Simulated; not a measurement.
**Ti³⁺ in [Ar] 3d1: an all-electron calculation**

Aim: the levels, the sizes of the orbitals and the parts of the energy of the titanium ion Ti3+.

The numbers are computed with a radial shooting solver on a logarithmic mesh, Libxc functionals (Dirac Kohn-Sham, PBE, spin-unpolarised, spherical densities, finite nucleus; open shells are shared between the two j in proportion to 2j + 1), except any that are marked as measured or tabulated.

### 1 The atom as given

- element: titanium (Z = 22)
- charge: +3
- electrons: 19
- configuration: [Ar] 3d1
- nuclear rms radius: 3.5921 fm

Outer shells as boxes (Hund's rule):

Ti³⁺
```
[Ar] core
3d [↑ ][  ][  ][  ][  ]
```

### 2 The calculation

The run's settings:

```text
Z 22
configuration [Ar] 3d1
relativity Dirac
functional pbe,pbe
spin unpolarised
j_filling average
nucleus finite rms 3.5921 fm
c 137.035999084
```

What does the calculation give?

**Answer**, as computed:

| quantity | value |
| --- | --- |
| total energy | -851.81214 hartree |
| exchange-correlation share of it | 4.83 % |
| −T/E | 1.0098 |
| highest occupied level | 3d5/2, -34.666 eV |
| most extended occupied level | 3d5/2, <r> = 1.26 bohr |
| radius at density 0.001 e/bohr³ | 2.78 bohr |
| maxima of the radial density | 3 |
| ionisation energy, NIST | 43.267 (exp.) eV |

What this shows: The radial density shows 3 maxima for 3 occupied principal shells. Relativity lifts −T/E to 1.010. Minus the highest eigenvalue, 34.666 eV, is 80 % of the tabulated ionisation energy (43.267 eV); the potential of a semilocal functional falls off too fast, so its top eigenvalue is too shallow. Spin polarisation and multiplet splitting are left out.

**Sources of the measured values.**

NIST reports: ionisation energy of Ti³⁺ 43.2672 eV.

The run behind this took 0.04 s of wall time on one thread (processor not recorded).
